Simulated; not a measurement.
# Rb3Pt: the cost of one run

Program: an electronic-structure code. These are calculated values, not measurements.

### Step 1. Starting point

The structure is cubic, space group Pm-3m (No. 221). Conventional cell: a = 5.499 Å, b = 5.499 Å, c = 5.499 Å, α = 90.00°, β = 90.00°, γ = 90.00°. Rb (site symmetry 4/mmm) has 8 Rb at 3.89 Å and 4 Pt at 3.89 Å as nearest neighbours. Pt (site symmetry m-3m) is surrounded by 12 Rb at 3.89 Å.

Coordinates:

```xyz
4
Lattice="5.4988 0.0000 0.0000 0.0000 5.4988 0.0000 0.0000 0.0000 5.4988" Properties=species:S:1:pos:R:3 pbc="T T T"
Rb    0.0000    0.0000    2.7494
Rb    0.0000    2.7494    0.0000
Rb    2.7494    0.0000    0.0000
Pt    2.7494    2.7494    2.7494
```

The structure comes from the Materials Project (structure only).

### Step 2. Functional and cell changed: r2SCAN

Against the listed cell: strain xx, yy, zz, yz, xz, xy = -3.9, -3.9, -3.9, +0.0, +0.0, +0.0 %.

input.yaml

```yaml
crystal:
  lattice:
    - [5.2861517907, 0.0, 0.0]
    - [0.0, 5.2861517907, 0.0]
    - [0.0, 0.0, 5.2861517907]
  atoms:
    - { symbol: Rb, position: [0.0, 0.0, 0.5] }
    - { symbol: Rb, position: [0.0, 0.5, 0.0] }
    - { symbol: Rb, position: [0.5, 0.0, 0.0] }
    - { symbol: Pt, position: [0.5, 0.5, 0.5] }
basis:
  ecutwfc: 500
kpoints:
  mp_grid: { grid: [8, 8, 8] }
hamiltonian:
  xc: r2scan
scf:
  occupations: { method: gaussian, width: 0.1 }
output:
  forces: true
  stress: true
  eigenvalues: true
```

**Question.** How long does this run take on 1 thread of an x86-64 CPU, shared host, and how much memory does it need?

About 22 s, with a peak of 0.77 GiB.
